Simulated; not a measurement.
**Sr2HfO4: a frozen normal mode**

This session takes Sr2HfO4 and sets out to freeze in mode 8 at growing amplitude.

Method: DFT PBE, scalar-relativistic, plane waves, PAW.

1 further run of the same task is left out (set aside as unsound or not needed).

### Step 1. Starting point

Symmetry: I4/mmm, No. 139, tetragonal system. The conventional cell has a = 4.126 Å, b = 4.126 Å, c = 12.806 Å, α = 90.00°, β = 90.00°, γ = 90.00°. Sr (site symmetry 4mm) has 1 O at 2.40 Å as nearest neighbours. Around Hf (site symmetry 4/mmm) lie 6 O at 2.06 to 2.11 Å. O (site symmetry mmm) is surrounded by 2 Hf at 2.06 Å. O (site symmetry 4mm) is surrounded by 1 Hf at 2.11 Å and 1 Sr at 2.40 Å.

As a file:

```
Sr Hf O
1.0
    -2.06323    2.06323    6.40309
     2.06323   -2.06323    6.40309
     2.06323    2.06323   -6.40309
Sr Hf O
2 1 4
Direct
  0.64773 0.64773 0.00000
  0.35227 0.35227 0.00000
  0.00000 0.00000 0.00000
  0.50000 0.00000 0.50000
  0.00000 0.50000 0.50000
  0.83529 0.83529 0.00000
  0.16471 0.16471 0.00000
```

It goes back to an entry of the Materials Project, which need not be the stable form.

It is the result of an earlier relaxation at this level (volume 15.58 Å³/atom; gap on the mesh: 3.69 eV).

### Step 2. Zero of energy

Reference values: F = -25091.6093 eV; pressure 0.01 GPa; largest force 0.000 eV/Å; gap on the mesh 3.69 eV. It was computed beforehand with the settings of the runs below.

### Step 3. The scan: a frozen normal mode

Mode 8 of the phonon run on this cell, counted from the lowest, is frozen in: each atom moves by x times its row below, so x is the largest displacement.

```
atom      ux      uy     uz
 Sr1   0.228   0.228  0.000
 Sr2   0.228   0.228  0.000
 Hf3  -0.254  -0.254  0.000
  O4  -0.920  -0.164  0.000
  O5  -0.164  -0.920  0.000
  O6   0.707   0.707  0.000
  O7   0.707   0.707  0.000
```

### Step 4. At x = -0.120 Å

File input.yaml:

```yaml
crystal:
  lattice:
    - [-2.0632325867, 2.0632325867, 6.4030865035]
    - [2.0632325867, -2.0632325867, 6.4030865035]
    - [2.0632325867, 2.0632325867, -6.4030865035]
  atoms:
    - { symbol: Sr, position: [0.6410855128, 0.6410855128, -0.0132875614] }
    - { symbol: Sr, position: [0.3456269258, 0.3456269258, -0.0132875614] }
    - { symbol: Hf, position: [0.0073853699, 0.0073853699, 0.0147707399] }
    - { symbol: O, position: [0.5047577606, 0.0267463022, 0.5315040628] }
    - { symbol: O, position: [0.0267463022, 0.5047577606, 0.5315040628] }
    - { symbol: O, position: [0.8147274757, 0.8147274757, -0.0411261504] }
    - { symbol: O, position: [0.1441463739, 0.1441463739, -0.0411261504] }
basis:
  ecutwfc: 420
kpoints:
  mp_grid: { grid: [8, 8, 8] }
hamiltonian:
  xc: pbe
scf:
  occupations: { method: gaussian, width: 0.05 }
output:
  forces: true
  stress: true
  eigenvalues: true
```

Command:

```console
> dft run input.yaml --threads 2 --pin off --max-ram 5120MiB --backend cpu --events-out ev --progress --plain --runs-dir out
```

The log of the run, shortened:

```text
Warning: RAYON_NUM_THREADS=2 ignored (pool sized by the plan → 2); use --threads N
[...]
Pseudopotentials: kind: paw
Pseudopotential: Sr, paw, valence charge 10, recommended cutoff 420 eV (normal), Sr.paw
Pseudopotential: Hf, paw, valence charge 26, recommended cutoff 420 eV (normal), Hf.paw
Pseudopotential: O, paw, valence charge 6, recommended cutoff 420 eV (normal), O.paw
Functional definition: PBE
[...]
Crystal: 7 atoms, lattice volume = 109.030 Å³
Basis set: ecut = 420 eV, 2137 PW (Γ), FFT grids on a1+a3, a2+a3, a3, exchange–correlation on 60×60×96 points (8 copies of the dense FFT grid, shifted against one another)
Bands: 42, of which v1, the nominal top of the filled ones, is band 35 counted from 1 (34 counted from 0)
Symmetry: 4 space group operations
Space group: Fmm2 (ITA 42), of the structure as read, at distance tolerance 4.8e-5 Å
k-points: 95 of 512 (time reversal used)
[...]
SCF iter   1: F=—  HF=-25091.548130 eV  |F-HF|=—  |Δ(HF+E_count)|=         —  Δρ=1.60e-3  dr2=7.42e-3  ethr=1.77e-3  ⟨swp⟩=11.0  Hψ=19874  notcnv=0
[...]
SCF iter   8: F=-25091.553186 eV  HF=-25091.553186 eV  |F-HF|=4.51e-9  |Δ(HF+E_count)|=   2.11e-7  Δρ=4.21e-6  dr2=2.21e-8  ethr=1.43e-10  ⟨swp⟩=10.9  Hψ=18272  notcnv=0
[...]
SCF converged after 8 iterations
Free energy (F): -25091.553186 eV
[...]
E sigma→0 (E₀):  -25091.553186 eV
Fermi energy:    11.188159 eV
[...]
--- Forces (eV/Å), atoms counted from 1 ---
  atom   1  Sr     0.17935110     0.17935110     0.05864555
  atom   2  Sr     0.17935110     0.17935110    -0.05864555
  atom   3  Hf    -0.41866817    -0.41866817     0.00000000
  atom   4  O     -0.15167166    -0.01126391     0.00000000
  atom   5  O     -0.01126391    -0.15167166     0.00000000
  atom   6  O      0.11145036     0.11145036     0.11259893
  atom   7  O      0.11145036     0.11145036    -0.11259893
[...]
--- Stress (GPa, compression-positive) ---
        0.125878      -0.264912       0.000000
       -0.264912       0.125878       0.000000
        0.000000       0.000000      -0.278600
  P = ⅓ Tr σ = -0.0089 GPa (-0.089 kbar)
--- Band table (eV; the first three rows and the last of 95) ---
[...]
```

Run time: 15 s. Hardware: 2 threads of Intel Xeon Platinum 8488C (Sapphire Rapids), shared host; peak memory 0.61 GiB.

### Step 5. Variant: mp_grid.grid [10, 10, 10], xc revpbe, n_extra_bands 8

input.yaml, as its differences from that of step 4:

```diff
@@ -16,10 +16,11 @@
 kpoints:
-  mp_grid: { grid: [8, 8, 8] }
+  mp_grid: { grid: [10, 10, 10] }
 hamiltonian:
-  xc: pbe
+  xc: revpbe
 scf:
   occupations: { method: gaussian, width: 0.05 }
+  n_extra_bands: 8
 output:
   forces: true
+  eigenvalues: true
   stress: true
-  eigenvalues: true
```

Command:

```console
> dft run input.yaml --threads 2 --pin off --max-ram 5120MiB --backend cpu --events-out ev --progress --plain --runs-dir out
```

The log of the run, shortened:

```text
Warning: RAYON_NUM_THREADS=2 ignored (pool sized by the plan → 2); use --threads N
[...]
scf.n_extra_bands = 8 over 35 filled bands (N_el = 70.0): the run solves 43 bands
[...]
[... 4 set-up lines as earlier in the session ...]
Functional definition: revPBE
[...]
Crystal: 7 atoms, lattice volume = 109.030 Å³
Basis set: ecut = 420 eV, 2137 PW (Γ), FFT grids on a1+a3, a2+a3, a3, exchange–correlation on 60×60×96 points (8 copies of the dense FFT grid, shifted against one another)
Bands: 43, of which v1, the nominal top of the filled ones, is band 35 counted from 1 (34 counted from 0)
[... 1 set-up line as earlier in the session ...]
[...]
SCF iter   9: F=-25114.905682 eV  HF=-25114.905682 eV  |F-HF|=7.68e-9  |Δ(HF+E_count)|=   1.75e-8  Δρ=3.54e-6  dr2=1.16e-8  ethr=1.43e-10  ⟨swp⟩=5.7  Hψ=29119  notcnv=0
[...]
SCF converged after 9 iterations
Free energy (F): -25114.905682 eV
[...]
E sigma→0 (E₀):  -25114.905682 eV
Fermi energy:    11.354703 eV
[...]
--- Forces (eV/Å), atoms counted from 1 ---
  atom   1  Sr     0.18124729     0.18124729     0.07826304
  atom   2  Sr     0.18124729     0.18124729    -0.07826304
  atom   3  Hf    -0.42110226    -0.42110226     0.00000000
  atom   4  O     -0.15928009    -0.00966456     0.00000000
  atom   5  O     -0.00966456    -0.15928009     0.00000000
  atom   6  O      0.11377789     0.11377789     0.05246415
  atom   7  O      0.11377789     0.11377789    -0.05246415
[...]
--- Stress (GPa, compression-positive) ---
        2.642552      -0.269274      -0.000000
       -0.269274       2.642552       0.000000
       -0.000000       0.000000       2.308655
  P = ⅓ Tr σ = 2.5313 GPa (25.313 kbar)
--- Band table (eV; the first three rows and the last of 171) ---
[...]
```

Wall time 30 s (2 threads of Intel Xeon Platinum 8488C (Sapphire Rapids), shared host); peak memory 0.81 GiB.

```csv
run,ending,energy change,pressure (GPa),gap (eV),force (eV/Å),cycles,time
step 4,converged,-,0.0,3.79,0.59,8,15 s
variant,converged,not comparable,2.5,3.87,0.60,9,30 s
```

A change of functional puts the total energy on another scale; the pressure goes from 0.0 to 2.5 GPa and the gap on the mesh goes from 3.79 to 3.87 eV. The k-point mesh changed too. Cost: 9 SCF cycles against 8, 30 s against 15 s.

### Step 6. x = 0.090 Å

File input.yaml:

```yaml
crystal:
  lattice:
    - [-2.0632325867, 2.0632325867, 6.4030865035]
    - [2.0632325867, -2.0632325867, 6.4030865035]
    - [2.0632325867, 2.0632325867, -6.4030865035]
  atoms:
    - { symbol: Sr, position: [0.652712129, 0.652712129, 0.009965671] }
    - { symbol: Sr, position: [0.357253542, 0.357253542, 0.009965671] }
    - { symbol: Hf, position: [-0.0055390275, -0.0055390275, -0.0110780549] }
    - { symbol: O, position: [0.4964316795, -0.0200597266, 0.4763719529] }
    - { symbol: O, position: [-0.0200597266, 0.4964316795, 0.4763719529] }
    - { symbol: O, position: [0.8507128573, 0.8507128573, 0.0308446128] }
    - { symbol: O, position: [0.1801317555, 0.1801317555, 0.0308446128] }
basis:
  ecutwfc: 420
kpoints:
  mp_grid: { grid: [8, 8, 8] }
hamiltonian:
  xc: pbe
scf:
  occupations: { method: gaussian, width: 0.05 }
output:
  forces: true
  stress: true
  eigenvalues: true
```

Command:

```console
> dft run input.yaml --threads 2 --pin off --max-ram 5120MiB --backend cpu --events-out ev --progress --plain --runs-dir out
```

The log of the run, shortened:

```text
Warning: RAYON_NUM_THREADS=2 ignored (pool sized by the plan → 2); use --threads N
[...]
[... 5 set-up lines as earlier in the session ...]
[...]
Crystal: 7 atoms, lattice volume = 109.030 Å³
Basis set: ecut = 420 eV, 2137 PW (Γ), FFT grids on a1+a3, a2+a3, a3, exchange–correlation on 60×60×96 points (8 copies of the dense FFT grid, shifted against one another)
Bands: 42, of which v1, the nominal top of the filled ones, is band 35 counted from 1 (34 counted from 0)
[... 2 set-up lines as earlier in the session ...]
k-points: 95 of 512 (time reversal used)
[...]
SCF iter   8: F=-25091.578331 eV  HF=-25091.578331 eV  |F-HF|=1.16e-8  |Δ(HF+E_count)|=   2.07e-7  Δρ=3.50e-6  dr2=1.62e-8  ethr=1.43e-10  ⟨swp⟩=10.9  Hψ=18120  notcnv=0
[...]
SCF converged after 8 iterations
Free energy (F): -25091.578331 eV
[...]
E sigma→0 (E₀):  -25091.578331 eV
Fermi energy:    11.173398 eV
[...]
--- Forces (eV/Å), atoms counted from 1 ---
  atom   1  Sr    -0.13390289    -0.13390289     0.03274341
  atom   2  Sr    -0.13390289    -0.13390289    -0.03274341
  atom   3  Hf     0.30857875     0.30857875    -0.00000000
  atom   4  O      0.10676828     0.01248254    -0.00000000
  atom   5  O      0.01248254     0.10676828    -0.00000000
  atom   6  O     -0.08001234    -0.08001234     0.06447640
  atom   7  O     -0.08001234    -0.08001234    -0.06447640
[...]
--- Stress (GPa, compression-positive) ---
        0.075814      -0.148947       0.000000
       -0.148947       0.075814      -0.000000
        0.000000      -0.000000      -0.161635
  P = ⅓ Tr σ = -0.0033 GPa (-0.033 kbar)
--- Band table (eV; the first three rows and the last of 95) ---
[...]
```

Run time: 14 s. Hardware: 2 threads of Intel Xeon Platinum 8488C (Sapphire Rapids), shared host; peak memory 0.61 GiB.

### Step 7. At x = -0.060 Å

File input.yaml:

```yaml
crystal:
  lattice:
    - [-2.0632325867, 2.0632325867, 6.4030865035]
    - [2.0632325867, -2.0632325867, 6.4030865035]
    - [2.0632325867, 2.0632325867, -6.4030865035]
  atoms:
    - { symbol: Sr, position: [0.6444074032, 0.6444074032, -0.0066437807] }
    - { symbol: Sr, position: [0.3489488162, 0.3489488162, -0.0066437807] }
    - { symbol: Hf, position: [0.003692685, 0.003692685, 0.0073853699] }
    - { symbol: O, position: [0.5023788803, 0.0133731511, 0.5157520314] }
    - { symbol: O, position: [0.0133731511, 0.5023788803, 0.5157520314] }
    - { symbol: O, position: [0.8250090133, 0.8250090133, -0.0205630752] }
    - { symbol: O, position: [0.1544279115, 0.1544279115, -0.0205630752] }
basis:
  ecutwfc: 420
kpoints:
  mp_grid: { grid: [8, 8, 8] }
hamiltonian:
  xc: pbe
scf:
  occupations: { method: gaussian, width: 0.05 }
output:
  forces: true
  stress: true
  eigenvalues: true
  write_density: true
  write_potential: true
  elf: true
  volumetric_format: npy
```

Command:

```console
> dft run input.yaml --threads 2 --pin off --max-ram 5120MiB --backend cpu --events-out ev --progress --plain --runs-dir out
```

The log of the run:

```text
[... 37 lines left out ...]
SCF 1 converged in 8 iterations: F = -25091.595749 eV  dr2 = 2.07e-8
SCF converged after 8 iterations
Free energy (F): -25091.595749 eV
Harris-Foulkes:  -25091.595749 eV  (|F-HF|=6.58e-9)
Internal energy: -25091.595749 eV  (E = F + TS)
E sigma→0 (E₀):  -25091.595749 eV
Fermi energy:    11.153929 eV
--- Per-component energies (eV) ---
  E_band       = -252.751743
  E_kinetic    = 1614.913935
  E_local      = -10529.151110  (includes V_loc(G=0)·N_el)
  E_nonlocal   = -647.016631
  E_hartree    = 4540.810148
  E_xc         = -945.636723
  E_vxc        = -971.799009  (∫ρ·V_xc dr)
  E_paw        = -12949.327114  (= ΣΔE_a)
  E_vpaw       = 1198.675226  (= ΣTr[D̂ρ^β])
  E_aug_tail   = 0.009820  (compensation charges beyond the density's cutoff)
  E_ewald      = -6176.198074
  E_smearing   = -0.000000  (= −TS)
  E_closure    = 0.000000  (closes the sum)
  Σ components = -25091.595749   (vs F -25091.595749, Δ=0.00e0)
--- Forces (eV/Å), atoms counted from 1 ---
  atom   1  Sr     0.08897327     0.08897327     0.01444303
  atom   2  Sr     0.08897327     0.08897327    -0.01444303
  atom   3  Hf    -0.20307362    -0.20307362     0.00000000
  atom   4  O     -0.06777420    -0.01025074     0.00000000
  atom   5  O     -0.01025074    -0.06777420     0.00000000
  atom   6  O      0.05157645     0.05157645     0.02919502
  atom   7  O      0.05157645     0.05157645    -0.02919502
  max |Σ_I F_I| component: 8.71e-7 eV/Å
--- Stress (GPa, compression-positive) ---
        0.039614      -0.066162       0.000000
       -0.066162       0.039614      -0.000000
        0.000000      -0.000000      -0.070755
  P = ⅓ Tr σ = 0.0028 GPa (0.028 kbar)
--- Band table (eV; the first three rows and the last of 95) ---
  k-point 0: bands = ["-50.4767", "-23.5765", "-23.5283", "-19.3542", "-19.3536", "-19.2553", "-7.9772", "-7.2430", "-6.6857", "-6.2570", "-5.6075", "-5.6067", "-5.5278", "-5.5233", "-4.8360", "-4.8328", "-0.3518", "-0.3517", "-0.3043", "-0.2998", "-0.2896", "-0.2890", "-0.2578", "6.9776", "6.9898", "7.0535", "7.0861", "7.6379", "8.1979", "8.2020", "8.4650", "8.4701", "9.0701", "9.0926", "9.1626", "13.0156", "13.1090", "13.6966", "13.7522", "14.4808", "15.2817", "15.5542"]
  k-point 1: bands = ["-50.4765", "-23.5715", "-23.5279", "-19.3768", "-19.3755", "-19.2546", "-7.8166", "-7.1690", "-6.7683", "-6.3586", "-5.6366", "-5.5387", "-5.4980", "-5.4258", "-4.8552", "-4.7858", "-0.3404", "-0.3387", "-0.3010", "-0.2997", "-0.2874", "-0.2872", "-0.2552", "6.5526", "6.7026", "7.0311", "7.1497", "7.2596", "7.8379", "8.2227", "8.3118", "8.4769", "8.6561", "8.9459", "9.1494", "13.5916", "13.6217", "13.8219", "14.1245", "15.1377", "15.6589", "15.8334"]
  k-point 2: bands = ["-50.4761", "-23.5590", "-23.5272", "-19.4306", "-19.4287", "-19.2522", "-7.4155", "-6.9968", "-6.8325", "-6.4574", "-5.7062", "-5.5016", "-5.4219", "-5.3202", "-4.9357", "-4.7249", "-0.3092", "-0.3063", "-0.2996", "-0.2931", "-0.2785", "-0.2768", "-0.2503", "5.8205", "6.3553", "6.4356", "6.5324", "6.8081", "7.2074", "8.1899", "8.2006", "8.5021", "8.6224", "8.8012", "9.1032", "14.0410", "14.5364", "15.0222", "15.2094", "16.2231", "16.2954", "16.5854"]
  k-point 94: bands = ["-50.4767", "-23.5633", "-23.5420", "-19.3542", "-19.3536", "-19.2540", "-8.0357", "-7.2433", "-6.5155", "-6.3126", "-5.6301", "-5.6278", "-5.4997", "-5.4989", "-4.9283", "-4.8137", "-0.3517", "-0.3516", "-0.3043", "-0.2998", "-0.2897", "-0.2891", "-0.2661", "7.0835", "7.0913", "7.1836", "7.2257", "7.6711", "8.2846", "8.2856", "8.3107", "8.3415", "8.5827", "8.9204", "8.9442", "13.0585", "13.6449", "14.0418", "14.5225", "14.5376", "15.0335", "15.7175"]
```

Wall time 21 s (2 threads of Intel Xeon Platinum 8488C (Sapphire Rapids), shared host); peak memory 0.64 GiB.

The maps below are laid out on this run's own conventional cell (a, b, c = 5.836, 12.806, 5.836 Å).

Density in a lattice plane of the grid's cell (edges 12.81 and 5.84 Å, at 0.000 of the third edge), which holds Sr and Hf and O.

Ten even steps from '0' (0.03 e/Å³) to '9' (35.44 e/Å³):
```
200000000000000000000000
000000000000000000000000
000000000000000000000000
000000000000200000000000
000000002003930020000000
000000000000200000000000
000000000000000000000000
000000000000000000000000
200000000000000000000000
930020000000000000002003
```
Columns run along the first of these edges and rows up along the second, over one cell in 24 and 10 even steps from the bottom left corner. Atoms in the plane (fractional): Sr at (0.15, 0.50), Sr at (0.65, 1.00), Sr at (0.35, 1.00), Sr at (0.85, 0.50), Hf at (0.00, 0.00), Hf at (0.50, 0.50), O at (0.34, 0.49), O at (0.84, 0.99), O at (0.16, 0.99), O at (0.66, 0.49).

ELF in the same plane.

Ten even steps from '0' (0.01) to '9' (0.86):
```
962999179970007997199926
000354003300000330045300
000220023100000132002200
007997189816961898179970
019319292929892929291391
007997199926962999179970
000330045300000354003300
000132002200000220023100
961898179970007997189816
892929291391019319292929
```
Columns run along the first of these edges and rows up along the second, over one cell in 24 and 10 even steps from the bottom left corner. Atoms in the plane (fractional): Sr at (0.15, 0.50), Sr at (0.65, 1.00), Sr at (0.35, 1.00), Sr at (0.85, 0.50), Hf at (0.00, 0.00), Hf at (0.50, 0.50), O at (0.34, 0.49), O at (0.84, 0.99), O at (0.16, 0.99), O at (0.66, 0.49).

Both are smooth fields of the valence electrons: close to the nuclei they are not physical.

The highest ELF values outside the cores: 0.84 in the shell around O, 0.6 Å from O.

### Step 8. A further run, with the input changed

input.yaml, as its differences from that of step 7:

```diff
@@ -2,5 +2,5 @@
   lattice:
-    - [-2.0632325867, 2.0632325867, 6.4030865035]
-    - [2.0632325867, -2.0632325867, 6.4030865035]
-    - [2.0632325867, 2.0632325867, -6.4030865035]
+    - [-1.44426281, 1.44426281, 4.48216055]
+    - [1.44426281, -1.44426281, 4.48216055]
+    - [1.44426281, 1.44426281, -4.48216055]
   atoms:
@@ -21,9 +21,6 @@
   occupations: { method: gaussian, width: 0.05 }
+  max_iter: 60
 output:
   forces: true
+  eigenvalues: true
   stress: true
-  eigenvalues: true
-  write_density: true
-  write_potential: true
-  elf: true
-  volumetric_format: npy
```

Command:

```console
> dft run input.yaml --threads 2 --pin off --max-ram 5120MiB --backend cpu --events-out ev --progress --plain --runs-dir out
```

The log of the run, shortened:

```text
Warning: RAYON_NUM_THREADS=2 ignored (pool sized by the plan → 2); use --threads N
[...]
[... 5 set-up lines as earlier in the session ...]
[...]
Crystal: 7 atoms, lattice volume = 37.397 Å³
Basis set: ecut = 420 eV, 731 PW (Γ), FFT grids on a1+a3, a2+a3, a3, exchange–correlation on 40×40×72 points (8 copies of the dense FFT grid, shifted against one another)
Bands: 42, of which v1, the nominal top of the filled ones, is band 35 counted from 1 (34 counted from 0)
[... 1 set-up line as earlier in the session ...]
Space group: Fmm2 (ITA 42), of the structure as read, at distance tolerance 3.3e-5 Å
k-points: 95 of 512 (time reversal used)
[...]
SCF iter  12: F=-24981.265338 eV  HF=-24981.265338 eV  |F-HF|=2.06e-8  |Δ(HF+E_count)|=   1.33e-7  Δρ=6.92e-6  dr2=1.97e-8  ethr=1.43e-10  ⟨swp⟩=16.1  Hψ=27955  notcnv=0
[...]
SCF converged after 12 iterations
Free energy (F): -24981.265338 eV
[...]
E sigma→0 (E₀):  -24981.264073 eV
Entropy (-TS):   -0.002529 eV (-0.361 meV/atom)
Fermi energy:    39.172269 eV
[...]
--- Forces (eV/Å), atoms counted from 1 ---
  atom   1  Sr     1.36546671     1.36546671     4.45189719
  atom   2  Sr     1.36546671     1.36546671    -4.45189719
  atom   3  Hf    -0.00756892    -0.00756892     0.00000000
  atom   4  O      0.25285773     1.20204538     0.00000000
  atom   5  O      1.20204538     0.25285773    -0.00000000
  atom   6  O     -2.08911895    -2.08911895   -29.70055922
  atom   7  O     -2.08911895    -2.08911895    29.70055922
[...]
--- Stress (GPa, compression-positive) ---
     1107.481958       0.755455       0.000000
        0.755455    1107.481958       0.000000
        0.000000       0.000000    1272.683436
  P = ⅓ Tr σ = 1162.5491 GPa (11625.491 kbar)
--- Band table (eV; the first three rows and the last of 95) ---
[...]
```

It took 9.7 s on 2 threads of Intel Xeon Platinum 8488C (Sapphire Rapids), shared host; peak memory 0.42 GiB.

### Step 9. Checking the result

The program finished normally. It gives a pressure of 1163 GPa and a largest force of 29.8 eV/Å, far from the sound run.

The structure is squeezed far below its natural size. The shortest distance in the input is 1.44 Å, between atoms 3 (Hf) and 5 (O).

The cure: restore the intended size.

```csv
run,ending,energy change,pressure (GPa),gap (eV),force (eV/Å),cycles,time
step 7,converged,0,0.0,3.72,0.29,8,21 s
altered,converged,+15.76 eV/atom,1162.5,0.00,29.85,12,9.7 s
```

Changing the structure moves the energy by +15.76 eV/atom, and the pressure goes from 0.0 to 1162.5 GPa, the gap on the mesh closes (it was 3.72 eV) and the largest force goes from 0.29 to 29.85 eV/Å.

[end of part 1 of 2]
